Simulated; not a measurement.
**Bi³⁺ in [Hg]: an all-electron calculation**

What are the levels of the bismuth ion Bi3+, how large are its shells, and how does its energy divide?

Program: a radial shooting solver on a logarithmic mesh, Libxc functionals. Level of theory: Dirac Kohn-Sham, BP86, spin-unpolarised, spherical densities, finite nucleus. These are calculated values, not measurements, unless marked.

## (1) The atom as given

```
element            : bismuth (Z = 83)
charge             : +3
electrons          : 80
configuration      : [Hg]
nuclear rms radius : 5.5211 fm
```

Outer shells as boxes (Hund's rule):

Bi³⁺
```
[Xe] core
4f [↑↓][↑↓][↑↓][↑↓][↑↓][↑↓][↑↓]
5d [↑↓][↑↓][↑↓][↑↓][↑↓]
6s [↑↓]
```

## (2) The calculation

Input:

```text
Z 83
configuration [Hg]
relativity Dirac
functional b88,p86
spin unpolarised
j_filling energy
nucleus finite rms 5.5211 fm
c 137.035999084
```

Launch:

```console
$ python run_ks.py task.json out
```

The same process makes all the runs of this session.

What does the calculation give?

As calculated:

| quantity | value |
| --- | --- |
| total energy | -21575.5160 hartree |
| exchange-correlation share of it | 1.85 % |
| −T/E | 1.1680 |
| highest occupied level | 6s1/2, -40.150 eV |
| most extended occupied level | 6s1/2, <r> = 2.01 bohr |
| radius at density 0.001 e/bohr³ | 3.45 bohr |
| maxima of the radial density | 4 |
| ionisation energy, NIST | 45.4 (exp.) eV |

**Reading.** The radial density shows 4 maxima for 6 occupied principal shells; where shells overlap, one shows as a shoulder or not at all. −T/E is 1.168: with relativity the kinetic term as defined here no longer equals −E. The top level binds by 40.150 eV, 88 % of the NIST ionisation energy of 45.4 eV; the potential of a semilocal functional falls off too fast, so its top eigenvalue is too shallow. 

**Sources of the measured values.**

NIST reports: ionisation energy of Bi³⁺ 45.37 ± 0.06 eV.

The run behind this needed 0.14 s of wall time on one thread (processor not recorded).
